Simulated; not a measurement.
# Bi2Se3: response to strain, part 2 of 2

Bi2Se3 is deformed so: equal xy, yz and zx engineering shear strains of -1 %. What stress and forces result, by LAPW, PAW and all-electron datasets made for the crystal?

DFT PBEsol; a database cell (COD). «Crystal datasets» are all-electron PAW datasets made for this crystal. Earlier steps stand in the parts before.

## 5. Datasets made for this crystal

Input file input.yaml:

```yaml
crystal:
  lattice:
    - [2.0177927434, 1.1378965301, 9.5289926001]
    - [-2.1252058502, 1.1586115231, 9.5497075931]
    - [-0.0357668432, -2.4396880033, 9.5572898068]
  atoms:
    - { symbol: Bi, position: [0.4008, 0.4008, 0.4008] }
    - { symbol: Bi, position: [0.5992, 0.5992, 0.5992] }
    - { symbol: Se, position: [0.0, 0.0, 0.0] }
    - { symbol: Se, position: [0.2117, 0.2117, 0.2117] }
    - { symbol: Se, position: [0.7883, 0.7883, 0.7883] }
kpoints:
  mp_grid: { grid: [6, 6, 6] }
scf:
  occupations: { method: fermi_dirac, width: 0.03 }
hamiltonian:
  xc: pbesol
  pseudopotentials: { kind: all_electron, datasets: crystal }
output:
  forces: true
  stress: true
  eigenvalues: true
  efg: { contact_densities: true }
```

The run is started by

```
$ dft run input.yaml --threads 2 --pin off --max-ram 8192MiB --backend cpu --events-out ev --progress --plain --runs-dir out
```

The log of the run:

```text
basis.fft_grid_basis auto: the FFT boxes are laid along the combinations [[1, 0, -1], [-1, 1, 0], [1, 0, 0]] of the cell's own vectors, 4.125, 4.143 and 9.807 Å long. The dense box has 24×24×50 points. Along the cell's own vectors, as sized, it would have 50×50×50, 4.34 times as many. basis.fft_grid_basis: typed keeps the cell's own vectors: state it where this run's energies or levels are differenced outside the engine with another run's, or held beside a run that keeps those vectors.
hamiltonian.pseudopotentials.datasets: crystal makes datasets for this crystal and solves the spheres of its atoms anew in each pass: cutoff 240.0 eV, the density's 960.0 eV; for an error of 0.50 meV an atom under PBE, 2.5 meV for the cell; an energy difference from a run of another recipe may be off by several times the error for the cell, under r2SCAN by more, where some 0.1 meV an atom stays at smaller errors; Se in spheres of 1.376 Å, 6 of its electrons in bands, 10 on its site; Bi in spheres of 1.376 Å, 15 of its electrons in bands; only band paths and densities of states list, in semicore columns, the levels of the semicore shells that are solved separately: 3d of Se
Bi: output.efg is read without spin–orbit coupling, which moves field gradients at and beside such atoms by some per cent and up to a factor of two; PAW files take it under magnetization.noncollinear and magnetization.spin_orbit
Engine: dft
Pseudopotentials: kind: all_electron
Pseudopotential: Bi, paw, valence charge 15, recommended cutoff 240 eV (normal), Koelling and Harmon's equation, gaussian nucleus
Pseudopotential: Se, paw, valence charge 16, recommended cutoff 240 eV (normal), Koelling and Harmon's equation, gaussian nucleus
Functional definition: PBEsol
  exchange = pbesol_x
  correlation = pbesol_c
Crystal: 5 atoms, lattice volume = 141.879 Å³
Basis set: ecut = 240 eV, 1201 PW (Γ), FFT grids on a1−a3, −a1+a2, a1, exchange–correlation on 48×48×100 points (8 copies of the dense FFT grid, shifted against one another)
Bands: 29, of which v1, the nominal top of the filled ones, is band 24 counted from 1 (23 counted from 0)
Symmetry: 2 space group operations
Space group: P-1 (ITA 2), of the structure as read, at distance tolerance 5.2e-5 Å
k-points: 112 of 216
Non-local potential: Bi, projectors of the file, l = 0: 1, l = 1: 1, l = 2: 2
Non-local potential: Se, projectors of the file, l = 0: 1, l = 1: 1
PAW form: soft (Blöchl's): semilocal exchange-correlation on the pseudo side does not see the compensation charge
PAW one-centre angular grid: Bi, 590 points (default); XC on its mesh's 1809 points in the sphere
PAW one-centre angular grid: Se, 110 points (default); XC on its mesh's 1903 points in the sphere
Initial density: superposition of atomic densities (neutral atoms: chi_scale 0, normalization atom)
Initial wavefunctions: pseudopotential atomic-orbital guess
Functional: x = pbesol(κ = 0.804, μ = 0.12345679012345678), c = pbesol(β = 0.046)
iter 1 solved again at ethr=6.18e-3 eV; its pass at ethr=1.00e-1 eV (dr2=2.97e0 eV) is discarded
SCF iter   1: F=—  HF=-1369347.961426 eV  |F-HF|=—  |Δ(HF+E_count)|=         —  Δρ=2.91e-2  dr2=3.07e0  ethr=6.18e-3  ⟨swp⟩=3.4  Hψ=16209  notcnv=0
preconditioner: auto → Resta (q_TF=auto, 2.277 Å⁻¹)  ε∞=4.7  [insulator: Δε(μ)=0.603 eV  Ē_g=8.609 eV  σ=0.030 eV  W_gap=1.00  n_scr=30 (ndim 8)  ℏωp=16.5 eV  f_vac=0.001  D(μ)=0.00/eV (n_scr^D=0)  ε∞_Penn≈4.7]
SCF iter   2: F=—  HF=-1369347.324458 eV  |F-HF|=—  |Δ(HF+E_count)|=   6.37e-1  Δρ=1.18e-2  dr2=3.51e-1  ethr=6.18e-3  ⟨swp⟩=3.0  Hψ=7309  notcnv=0  defer=1
SCF iter   3: F=—  HF=-1369347.249855 eV  |F-HF|=—  |Δ(HF+E_count)|=   7.46e-2  Δρ=5.36e-3  dr2=6.86e-2  ethr=7.31e-4  ⟨swp⟩=3.6  Hψ=9205  notcnv=0  defer=22
SCF iter   4: F=—  HF=-1369347.239539 eV  |F-HF|=—  |Δ(HF+E_count)|=   1.03e-2  Δρ=2.02e-3  dr2=1.03e-2  ethr=1.43e-4  ⟨swp⟩=3.2  Hψ=7201  notcnv=0  defer=8
iter 5 solved again at ethr=5.31e-7 eV; its pass at ethr=2.15e-5 eV (dr2=2.55e-4 eV) is discarded
SCF iter   5: F=—  HF=-1369347.243261 eV  |F-HF|=—  |Δ(HF+E_count)|=   3.72e-3  Δρ=4.31e-4  dr2=2.37e-4  ethr=5.31e-7  ⟨swp⟩=3.2  Hψ=14878  notcnv=0  defer=4
SCF iter   6: F=—  HF=-1369347.243357 eV  |F-HF|=—  |Δ(HF+E_count)|=   9.61e-5  Δρ=1.45e-4  dr2=3.51e-5  ethr=4.94e-7  ⟨swp⟩=2.1  Hψ=5968  notcnv=0  defer=5
SCF iter   7: F=—  HF=-1369347.243389 eV  |F-HF|=—  |Δ(HF+E_count)|=   3.16e-5  Δρ=3.39e-5  dr2=2.80e-6  ethr=7.31e-8  ⟨swp⟩=3.0  Hψ=6634  notcnv=0  defer=3
SCF iter   8: F=—  HF=-1369347.243391 eV  |F-HF|=—  |Δ(HF+E_count)|=   1.90e-6  Δρ=1.40e-5  dr2=4.25e-7  ethr=5.83e-9  ⟨swp⟩=3.0  Hψ=7100  notcnv=0  defer=3
SCF iter   9: F=-1369347.243391 eV  HF=-1369347.243391 eV  |F-HF|=1.21e-8  |Δ(HF+E_count)|=   1.94e-7  Δρ=4.34e-6  dr2=3.83e-8  ethr=8.85e-10  ⟨swp⟩=3.0  Hψ=7174  notcnv=0  defer=3
SCF 1 converged in 9 iterations: F = -1369347.243391 eV  dr2 = 3.83e-8
  Residual-converged pass: ⟨swp⟩=4.0  Hψ=8480  notcnv=0  max |occ|·‖R‖ = 6.5e-6 eV (tolerance 6.7e-6 eV)  dr2=3.89e-8  dr2_onsite=2.40e-8  max |Δocc| = 3.8e-11
SCF converged after 9 iterations
Free energy (F): -1369347.243391 eV
Harris-Foulkes:  -1369347.243391 eV  (|F-HF|=1.21e-8)
Internal energy: -1369347.243227 eV  (E = F + TS)
E sigma→0 (E₀):  -1369347.243309 eV
Entropy (-TS):   -0.000164 eV (-0.033 meV/atom)
Past the cutoff: the bands carry plane waves up to 1.75 times it, of which those up to 1.5 times it add -0.000295 eV an atom, each by itself; the spheres take 0.000523 eV an atom off the energy for waves past 1.75 times it
By the cutoff:   a pressure is off by up to 0.008 GPa (1.2 times the spheres' own share and the shells' term, over an atom's volume, and 0.004 GPa: a bound that held against runs at twice the plane waves)
Past the cutoffs: a stress includes 0.0023 GPa for waves and charges beyond them, in addition to the slope of what the spheres take
In the spheres:  the bands' charges fall short by 9.7e-7 e at most (sound up to 1e-3), those of shells solved beside the bands by 1.7e-8 e (sound up to 5e-4)
Fermi energy:    11.115439 eV
--- Per-component energies (eV) ---
  The terms above E_closure are by the made datasets' own strengths, without shells solved beside the bands.
--- Forces (eV/Å), atoms counted from 1 ---
  atom   1  Bi    -0.01730415    -0.03371170    -0.17851189
  atom   2  Bi     0.01730415     0.03371170     0.17851189
  atom   3  Se     0.00000000     0.00000000     0.00000000
  atom   4  Se    -0.04020844    -0.08065794    -0.08255978
  atom   5  Se     0.04020844     0.08065794     0.08255978
  max |Σ_I F_I| component: 0.00e0 eV/Å
--- Stress (GPa, compression-positive) ---
       -0.630489       0.097275       0.287666
        0.097275      -0.045736       0.584868
        0.287666       0.584868      -0.294302
  P = ⅓ Tr σ = -0.3235 GPa (-3.235 kbar)
  It holds what live shells' own plane waves past their cutoff add
--- PAW observables at the nuclei: V_zz in 10²¹ V/m², potentials from the cell's mean, atoms counted from 1 ---
  atom   1  Bi V_zz =    -2.611054   η = 0.4056   by run symmetry: allowed
            electrostatic potential = -17824.925858 V   contact ρ = 17871367.264365 e/Å³
  atom   2  Bi V_zz =    -2.611054   η = 0.4056   by run symmetry: allowed
            electrostatic potential = -17824.925858 V   contact ρ = 17871367.264365 e/Å³
  atom   3  Se V_zz =    +7.649265   η = 0.1330   by run symmetry: allowed
            electrostatic potential = -4710.415194 V   contact ρ = 262471.933227 e/Å³
  atom   4  Se V_zz =    -1.571521   η = 0.2570   by run symmetry: allowed
            electrostatic potential = -4710.250318 V   contact ρ = 262478.832621 e/Å³
  atom   5  Se V_zz =    -1.571521   η = 0.2570   by run symmetry: allowed
            electrostatic potential = -4710.250318 V   contact ρ = 262478.832621 e/Å³
--- Band table (eV; the first three rows and the last of 112) ---
  k-point 0: bands = ["-12.0027", "-12.0010", "-12.0007", "-11.9991", "-11.9875", "-11.9851", "-11.9785", "-11.9776", "-11.9755", "-11.9748", "-3.4100", "-2.6799", "-1.8028", "1.5088", "2.2745", "8.8265", "8.9238", "9.1085", "9.1214", "9.2373", "9.2476", "9.8299", "9.8636", "11.0442", "11.1867", "12.3848"]
  k-point 1: bands = ["-12.0060", "-12.0034", "-11.9961", "-11.9943", "-11.9850", "-11.9819", "-11.9805", "-11.9780", "-11.9772", "-11.9745", "-3.1575", "-2.4637", "-1.6585", "1.3392", "1.9762", "7.6470", "7.7519", "8.3716", "8.5331", "9.0949", "9.7437", "9.7675", "9.9387", "10.3822", "12.3554", "12.8243"]
  k-point 2: bands = ["-12.0166", "-12.0121", "-11.9903", "-11.9893", "-11.9863", "-11.9856", "-11.9731", "-11.9726", "-11.9707", "-11.9693", "-2.4493", "-1.9287", "-1.3588", "0.7019", "1.2344", "6.1821", "7.2693", "7.6441", "7.9501", "8.3288", "8.5976", "9.6111", "9.8384", "10.4899", "12.0231", "13.0875"]
  k-point 111: bands = ["-12.0027", "-12.0010", "-12.0007", "-11.9991", "-11.9874", "-11.9853", "-11.9786", "-11.9776", "-11.9754", "-11.9748", "-3.2474", "-3.0182", "-1.5083", "1.0640", "2.6522", "8.3441", "8.9854", "9.1367", "9.3758", "9.4623", "9.4742", "9.6512", "9.7055", "10.5674", "11.6310", "12.6883"]
```

Wall time 22 s (2 threads of Intel Xeon 6975P-C (Granite Rapids), shared host); peak memory 1.3 GiB.

Result: pressure -0.32 GPa; gap on the k mesh 0.14 eV; largest force 0.182 eV/Å; Vzz Bi1 -2.61 (η = 0.41), Se3 7.65 (η = 0.13), Se4 -1.57 (η = 0.26) (10²¹ V/m²).

## 6. Side by side

Stress (GPa, compression positive):

| method | xx | yy | zz | yz | xz | xy |
| --- | --- | --- | --- | --- | --- | --- |
| LAPW | -0.63 | -0.04 | -0.29 | 0.58 | 0.29 | 0.10 |
| PAW | -0.64 | -0.06 | -0.30 | 0.58 | 0.29 | 0.10 |
| crystal datasets | -0.63 | -0.05 | -0.29 | 0.58 | 0.29 | 0.10 |

Forces (eV/Å):

```
atom  LAPW x  LAPW y  LAPW z   PAW x   PAW y   PAW z  crystal datasets x  crystal datasets y  crystal datasets z
 Bi1  -0.017  -0.034  -0.178  -0.017  -0.034  -0.178              -0.017              -0.034              -0.179
 Bi2   0.017   0.034   0.178   0.017   0.034   0.178               0.017               0.034               0.179
 Se3   0.000   0.000   0.000   0.000   0.000   0.000               0.000               0.000               0.000
 Se4  -0.040  -0.081  -0.082  -0.040  -0.081  -0.081              -0.040              -0.081              -0.083
 Se5   0.040   0.081   0.082   0.040   0.081   0.081               0.040               0.081               0.083
```

| method | pressure (GPa) | gap on the k mesh (eV) | largest force (eV/Å) | Vzz Bi1 (10²¹ V/m²) | Vzz Se3 (10²¹ V/m²) | Vzz Se4 (10²¹ V/m²) | SCF cycles, all passes |
| --- | --- | --- | --- | --- | --- | --- | --- |
| LAPW | -0.32 | 0.14 | 0.182 | – | – | – | 9 |
| PAW | -0.34 | 0.14 | 0.182 | -2.59 | 7.57 | -1.53 | 8 |
| crystal datasets | -0.32 | 0.14 | 0.182 | -2.61 | 7.65 | -1.57 | 9 |

## 7. Summary of results

What follows sums up all 2 parts.

```
                                 quantity                                              value
                                 pressure  LAPW -0.32, PAW -0.34, crystal datasets -0.32 GPa
largest shear or deviatoric stress (LAPW)                                           0.58 GPa
```

**Reading.** The largest part of the stress beyond the pressure is 0.58 GPa in size, in the yz component; the atoms are carried along and not relaxed. No run of the undeformed cell stands beside it, so the pressure holds what the given cell had before the change. Crystal datasets: stress within 0.01 GPa of LAPW, forces within 1 meV/Å. Spin-orbit coupling is left out, though the cell holds Bi; in elements this heavy it can shift bands and gaps by tenths of an eV.
